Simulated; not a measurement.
# NbN: field gradients as cell or settings change

More tests of how the quadrupolar parameters of NbN respond to changes of cell, atoms or settings. The cell is an entry of the Crystallography Open Database (COD). Planned: denser k-mesh and wider smearing, since the run found no gap; ions relaxed at fixed cell; a check of xc with dispersion with hubbard; functional r2SCAN at the relaxed positions.

Method: DFT, PBE, plane-wave PAW, default files, scalar-relativistic, frozen cores, as far as a step names no other.

## 1. The system as given

The structure is hexagonal, space group P6_3/mmc (No. 194). Conventional cell: a = 2.967 Å, b = 2.967 Å, c = 5.538 Å, α = 90.00°, β = 90.00°, γ = 120.00°. Nb (site symmetry -6m2) has 6 N at 2.20 Å as nearest neighbours. Around N (site symmetry -3m) lie 6 Nb at 2.20 Å.

As a file:

```
CELL_PARAMETERS angstrom
2.96700 0.00000 0.00000
-1.48350 2.56950 0.00000
0.00000 0.00000 5.53800
ATOMIC_POSITIONS crystal
Nb 0.33333 0.66667 0.25000
Nb 0.66667 0.33333 0.75000
N 0.00000 0.00000 0.00000
N 0.00000 0.00000 0.50000
```

The earlier run gave: no gap over 0.1 eV on the mesh, largest force 0.000 eV/Å, pressure 5.4 GPa.

The printed gradients, by site:

| site | atoms | first shell | V_zz (10²¹ V/m²) | η | C_Q (MHz) |
| --- | --- | --- | --- | --- | --- |
| Nb | 1, 2 | 6 N at 2.20 Å | 3.59 | 0.00 | -27.8 (⁹³Nb) |
| N | 3, 4 | 6 Nb at 2.20 Å | -0.77 | 0.00 | -0.381 (¹⁴N) |

V_zz is the principal component of the electric field gradient with the largest magnitude, η = (V_xx − V_yy)/V_zz and C_Q = eQV_zz/h. Nuclear quadrupole moments: year-2017 set (Pyykkö).

## 2. Denser k-mesh and wider smearing, since the run found no gap

input.yaml

```yaml
crystal:
  lattice:
    - [2.9670011375, 0.0, 0.0]
    - [-1.4835005688, 2.5694983581, 0.0]
    - [0.0, 0.0, 5.538]
  atoms:
    - { symbol: Nb, position: [0.3333333333, 0.6666666667, 0.25], spin: 2.0 }
    - { symbol: Nb, position: [0.6666666667, 0.3333333333, 0.75], spin: 2.0 }
    - { symbol: "N", position: [0.0, 0.0, 0.0] }
    - { symbol: "N", position: [0.0, 0.0, 0.5] }
magnetization:
  spin_polarized: true
kpoints:
  mp_grid: { grid: [18, 18, 9] }
scf:
  occupations: { method: fermi_dirac, width: 0.05 }
hamiltonian:
  xc: pbe
  pseudopotentials: { kind: paw, frozen_core: stored }
output:
  forces: true
  stress: true
  populations: true
  efg: { quadrupole_moments_barn: { Nb: -0.32, "N": 0.02044 } }
```

On the command line:

```
$ dft run input.yaml --threads 1 --pin off --max-ram 3072MiB --backend cpu --events-out ev --progress --plain --runs-dir out
```

What it wrote:

```text
Warning: RAYON_NUM_THREADS=1 ignored (pool sized by the plan → 1); use --threads N
Nb: output.efg is read without spin–orbit coupling, which moves field gradients at and beside such atoms by some per cent and up to a factor of two; PAW files take it under magnetization.noncollinear and magnetization.spin_orbit
Engine: dft, x86_64-unknown-linux-gnu
Pseudopotentials: kind: paw
Pseudopotential: Nb, paw, valence charge 13, recommended cutoff 420 eV (normal), Nb.paw
Pseudopotential: N, paw, valence charge 5, recommended cutoff 420 eV (normal), N.paw
Functional definition: PBE
  parameter kappa = 0.804
  parameter beta = 0.06672455060314922
  exchange = pbe_x(kappa = kappa, mu = beta*pi^2/3)
  correlation = pbe_c(beta = beta)
Crystal: 4 atoms, lattice volume = 42.220 Å³
Basis set: ecut = 420 eV, 823 PW (Γ), exchange–correlation on 40×40×80 points (8 copies of the dense FFT grid, shifted against one another)
Bands: 24, of which v1, the nominal top of the filled ones, is band 18 counted from 1 (17 counted from 0)
Symmetry: 24 space group operations
Space group: P63/mmc (ITA 194), of the structure as read, at distance tolerance 3.5e-5 Å
Magnetic group: BNS 194.263 (UNI 1493), of the structure as read, at distance tolerance 3.5e-5 Å
k-points: 185 of 2916
Non-local potential: Nb, projectors of the file, l = 0: 3, l = 1: 2, l = 2: 2, l = 3: 1
Non-local potential: N, projectors of the file, l = 0: 2, l = 1: 2, l = 2: 1
PAW form: soft (Blöchl's): semilocal exchange-correlation on the pseudo side does not see the compensation charge
PAW one-centre angular grid: Nb, 590 points (default); XC on 64 Gauss nodes
PAW one-centre angular grid: N, 110 points (default); XC on 64 Gauss nodes
Initial density: superposition of atomic densities (chi_scale 0.1, normalization cell, long waves kept (reshape's long-wave potential 0.00 eV rms))
Starting moments: Σ|m| = 4 μB on 2 of 4 sites
Initial wavefunctions: pseudopotential atomic-orbital guess
Functional: x = pbe(κ = 0.804, μ = 0.2195149727645171), c = pbe(β = 0.06672455060314922)
SCF iter   1: F=—  HF=-9878.119865 eV  |F-HF|=—  |Δ(HF+E_count)|=         —  Δρ=8.82e-2 (↑8.82e-2 ↓5.89e-2)  dr2=4.88e0  dr2_m=1.27e0  M=0.215 μB ∫|m|=0.464 μB  β_m=0.30  ethr=3.10e-3  ⟨swp⟩=5.7  Hψ=38244  notcnv=0
Mixer restart at iter 1: flushing history
preconditioner: auto → Kerker (q_TF=auto, 2.657 Å⁻¹)  [metal: Δε(μ)=0.006 eV  Ē_g=18.856 eV  σ=0.050 eV  W_gap=0.03  n_scr=10 (ndim 8)  ℏωp=32.3 eV  f_vac=0.000  D(μ)=0.87/eV (n_scr^D=2)]
spin=Collinear: Kerker preconditioning applied to the charge; magnetization (m = ρ↑ − ρ↓) channel mixes plain (no charge-response kernel on spin).
SCF iter   2: F=—  HF=-9877.537304 eV  |F-HF|=—  |Δ(HF+E_count)|=   5.83e-1  Δρ=6.04e-2 (↑6.04e-2 ↓3.91e-2)  dr2=1.73e0  dr2_m=6.47e-1  M=0.157 μB ∫|m|=0.369 μB  β_m=0.55  ethr=3.10e-3  ⟨swp⟩=2.4  Hψ=15977  notcnv=0  defer=326
SCF iter   3: F=—  HF=-9877.030154 eV  |F-HF|=—  |Δ(HF+E_count)|=   5.07e-1  Δρ=1.35e-2 (↑1.35e-2 ↓1.18e-2)  dr2=7.45e-2  dr2_m=2.87e-2  M=0.038 μB ∫|m|=0.134 μB  β_m=0.73  ethr=3.10e-3  ⟨swp⟩=2.4  Hψ=15404  notcnv=0  defer=325
SCF iter   4: F=—  HF=-9877.033085 eV  |F-HF|=—  |Δ(HF+E_count)|=   2.93e-3  Δρ=1.88e-3 (↑1.80e-3 ↓1.88e-3)  dr2=1.84e-3  dr2_m=6.37e-4  M=0.002 μB ∫|m|=0.026 μB  β_m=0.86  ethr=2.07e-4  ⟨swp⟩=2.7  Hψ=18328  notcnv=0  defer=344
SCF iter   5: F=—  HF=-9877.034004 eV  |F-HF|=—  |Δ(HF+E_count)|=   9.18e-4  Δρ=3.70e-4 (↑3.16e-4 ↓3.70e-4)  dr2=9.75e-5  dr2_m=2.21e-5  M=0.000 μB ∫|m|=0.005 μB  β_m=0.93  ethr=5.12e-6  ⟨swp⟩=2.4  Hψ=14612  notcnv=0  defer=344
SCF iter   6: F=—  HF=-9877.034025 eV  |F-HF|=—  |Δ(HF+E_count)|=   2.14e-5  Δρ=9.65e-5 (↑9.65e-5 ↓5.95e-5)  dr2=7.21e-6  dr2_m=3.97e-7  M=-0.000 μB ∫|m|=0.001 μB  β_m=0.97  ethr=2.71e-7  ⟨swp⟩=2.1  Hψ=13113  notcnv=0  defer=344
SCF iter   7: F=—  HF=-9877.034025 eV  |F-HF|=—  |Δ(HF+E_count)|=   4.19e-7  Δρ=1.32e-5 (↑1.32e-5 ↓1.11e-5)  dr2=2.36e-7  dr2_m=4.92e-9  M=-0.000 μB ∫|m|=0.000 μB  β_m=0.98  ethr=2.00e-8  ⟨swp⟩=2.4  Hψ=14084  notcnv=0  defer=344
SCF iter   8: F=—  HF=-9877.034025 eV  |F-HF|=—  |Δ(HF+E_count)|=   4.57e-9  Δρ=2.80e-6 (↑1.89e-6 ↓2.80e-6)  dr2=7.71e-9  dr2_m=5.47e-10  M=-0.000 μB ∫|m|=0.000 μB  β_m=0.99  ethr=6.56e-10  ⟨swp⟩=2.1  Hψ=14357  notcnv=0  defer=344
SCF iter   9: F=—  HF=-9877.034025 eV  |F-HF|=—  |Δ(HF+E_count)|=   1.64e-9  Δρ=6.34e-7 (↑4.98e-7 ↓6.34e-7)  dr2=3.45e-10  dr2_m=5.60e-11  M=-0.000 μB ∫|m|=0.000 μB  β_m=1.00  ethr=2.14e-11  ⟨swp⟩=2.2  Hψ=13519  notcnv=0  defer=344
SCF iter  10: F=-9877.034025 eV  HF=-9877.034025 eV  |F-HF|=1.64e-11  |Δ(HF+E_count)|=  3.27e-11  Δρ=1.56e-7 (↑1.56e-7 ↓1.08e-7)  dr2=2.39e-11  dr2_m=4.13e-13  M=0.000 μB ∫|m|=0.000 μB  ethr=1.00e-12  ⟨swp⟩=5.1  Hψ=28155  notcnv=0
SCF 1 converged in 10 iterations: F = -9877.034025 eV  dr2 = 2.39e-11
the search or the solves at the SCF's close seem to have found levels that the self-consistency loop had missed (the run counts 3). By its estimate they hold under 1e-12 electrons; where the run keeps them, the occupations were computed again with them
WARN: the starting moments were not kept: the SCF closed with an absolute magnetisation of 8.2e-7 μB, where they sum to 4 μB in size (2 sites). That is at most 0.1 of that sum. Measured as dr2_m measures the in/out step, that magnetisation stands 1.1e-13 eV from none, at or under the dr2_threshold of 1.0e-7 eV: it is no larger than a step whose dr2_m would equal this threshold. The system may hold no moment; this SCF shows only that its start led to no more than that. To try another start: raise the starting moments (crystal.atoms[].spin, magnetization.per_species, magnetization.initial_magnetization, or on a non-collinear deck that types none of these the spinor_matrix: blocks that start its atoms; where the total moment is fixed, keep their sum and leave initial_magnetization as it is; typed ones take the place of any that the run laid by itself, positive ones on a crystal's lanthanoids without a Hubbard term where scf.initial_density.shell_occupations: [] is typed) or, if the notice of its spin-set hold's release reads "site moments contracting" or "site moments show no strong build", lengthen the hold (scf.mixing.spin_hold: { on: { confirm: 4 } }). Each may lead to a state that holds a moment. A second SCF, from the converged charge density, with the starting moments and any scf.initial_density.shell_occupations laid on it anew, would have followed, and was not run: the deck does not ask for one (magnetization.retry_lost_moments is false, the default). To let it run, set magnetization.retry_lost_moments: true and run the deck again, where that key's refused combinations let it; where memory then withholds it, that run's warning says so.
SCF converged after 10 iterations
Magnetization: 0.0000 μB (18.0000 up, 18.0000 down)
Absolute magnetization: 0.0000 μB (∫|ρ↑−ρ↓|, with the PAW one-centre terms)
Spin contamination: 0.0000 ħ² per cell (⟨S²⟩ above its minimum at these occupations)
Per-site moments (μB) at R_I (Å): [(-7.309862715368469e-8, 0.9085499082873283), (-7.309862721433914e-8, 0.9085499082873283), (1.737301779788092e-7, 0.9085499082873283), (1.737301779181987e-7, 0.9085499082873283)]
Free energy (F): -9877.034025 eV
Harris-Foulkes:  -9877.034025 eV  (|F-HF|=1.64e-11)
Internal energy: -9877.027845 eV  (E = F + TS)
E sigma→0 (E₀):  -9877.030935 eV
Entropy (-TS):   -0.006180 eV (-1.545 meV/atom)
Fermi energy:    20.315574 eV
--- Per-component energies (eV) ---
  E_band       = -18.589420
  E_kinetic    = 1058.007026
  E_local      = -1439.720249  (includes V_loc(G=0)·N_el)
  E_nonlocal   = 326.686356
  E_hartree    = 435.861748
  E_xc         = -474.987166
  E_vxc        = -583.903131  (∫ρ·V_xc dr)
  E_paw        = -6400.066625  (= ΣΔE_a)
  E_vpaw       = -251.383079  (= ΣTr[D̂ρ^β])
  E_aug_tail   = 0.000205  (compensation charges beyond the density's cutoff)
  E_ewald      = -3382.809140
  E_smearing   = -0.006180  (= −TS)
  E_closure    = 0.000000  (closes the sum)
  Σ components = -9877.034025   (vs F -9877.034025, Δ=0.00e0)
--- Forces (eV/Å), atoms counted from 1 ---
  atom   1  Nb     0.00000000     0.00000000    -0.00000000
  atom   2  Nb    -0.00000000    -0.00000000     0.00000000
  atom   3  N     -0.00000000    -0.00000000    -0.00000000
  atom   4  N      0.00000000    -0.00000000     0.00000000
  max |Σ_I F_I| component: 4.56e-31 eV/Å
--- Stress (GPa, compression-positive) ---
        5.422352       0.000000       0.000000
        0.000000       5.422352       0.000000
        0.000000       0.000000       5.362921
  P = ⅓ Tr σ = 5.4025 GPa (54.025 kbar)
--- PAW observables at the nuclei: V_zz in 10²¹ V/m², potentials from the cell's mean, atoms counted from 1 ---
  atom   1  Nb V_zz =    +3.610454   η = 0.0000   by run symmetry: allowed   C_q = -27.9361 MHz
            electrostatic potential = -6145.623036 V   contact ρ = 540903.695502 e/Å³   contact ρ_s (e/Å³): all electrons +0.000004, valence +0.000005
  atom   2  Nb V_zz =    +3.610454   η = 0.0000   by run symmetry: allowed   C_q = -27.9361 MHz
            electrostatic potential = -6145.623036 V   contact ρ = 540903.695502 e/Å³   contact ρ_s (e/Å³): all electrons +0.000004, valence +0.000005
  atom   3  N  V_zz =    -0.810439   η = 0.0000   by run symmetry: allowed   C_q = -0.4005 MHz
            electrostatic potential = -526.164879 V   contact ρ = 1414.227892 e/Å³   contact ρ_s (e/Å³): all electrons +0.000001, valence +0.000002
  atom   4  N  V_zz =    -0.810439   η = 0.0000   by run symmetry: allowed   C_q = -0.4005 MHz
            electrostatic potential = -526.164879 V   contact ρ = 1414.227892 e/Å³   contact ρ_s (e/Å³): all electrons +0.000001, valence +0.000002
--- Band table (eV; the first three rows and the last of 370) ---
  k-point 0 ↑: bands = ["-35.7283", "-35.6475", "-12.4555", "-11.6265", "-11.2548", "-11.2548", "-11.2174", "-11.2174", "2.8747", "5.3954", "11.4957", "15.0951", "15.0951", "16.2018", "16.2018", "17.4165", "17.5507", "19.2484", "19.2484", "20.6483", "20.6483", "20.9452", "22.8450", "23.8201"]
  k-point 1 ↑: bands = ["-35.7259", "-35.6500", "-12.4322", "-11.6535", "-11.2537", "-11.2537", "-11.2185", "-11.2185", "2.9386", "5.2957", "11.6296", "15.1076", "15.1076", "16.1261", "16.1261", "16.6411", "18.2636", "19.3887", "19.3887", "20.7185", "20.7185", "20.9261", "22.9398", "23.7183"]
  k-point 2 ↑: bands = ["-35.7189", "-35.6571", "-12.3646", "-11.7303", "-11.2505", "-11.2505", "-11.2217", "-11.2217", "3.1247", "5.0237", "12.0065", "15.1482", "15.1482", "15.7703", "15.9403", "15.9403", "18.9568", "19.7599", "19.7599", "20.8578", "20.9049", "20.9049", "23.2054", "23.4520"]
  k-point 184 ↓: bands = ["-35.5197", "-35.5197", "-12.0912", "-12.0462", "-12.0462", "-12.0451", "-11.6479", "-11.6479", "4.6578", "4.7851", "12.3999", "12.3999", "14.0975", "14.3673", "15.3289", "15.3289", "19.6536", "19.6536", "22.0408", "22.0408", "23.6792", "23.7883", "23.7883", "23.9574"]
--- Löwdin populations: 4 sites ---
  site symbol       q [e]    m [muB]
     0     Nb     12.3376    -0.0000
     1     Nb     12.3376    -0.0000
     2      N      5.5924     0.0000
     3      N      5.5924     0.0000
  spilling = 0.003886 (of n_electrons = 36.000000)
```

Wall time 94 s (1 thread of Intel Xeon at 2.50GHz (Skylake/Cascade Lake), shared host); peak memory 0.6 GiB.

At the end: no gap over 0.1 eV on the mesh, largest force 0.000 eV/Å, pressure 5.4 GPa.

What changed since step 1 (V_zz in 10²¹ V/m²):

```
site  atoms  V_zz, step 1  V_zz, step 2  η, step 1  η, step 2
  Nb   1, 2          3.59          3.61       0.00       0.00
   N   3, 4         -0.77         -0.81       0.00       0.00
```

The sizes of the gradients above 0.15 moved by 5 % at N (-0.77 to -0.81). With rigid cores the core electrons don't respond to the crystal's field.

[end of part 1 of 4]
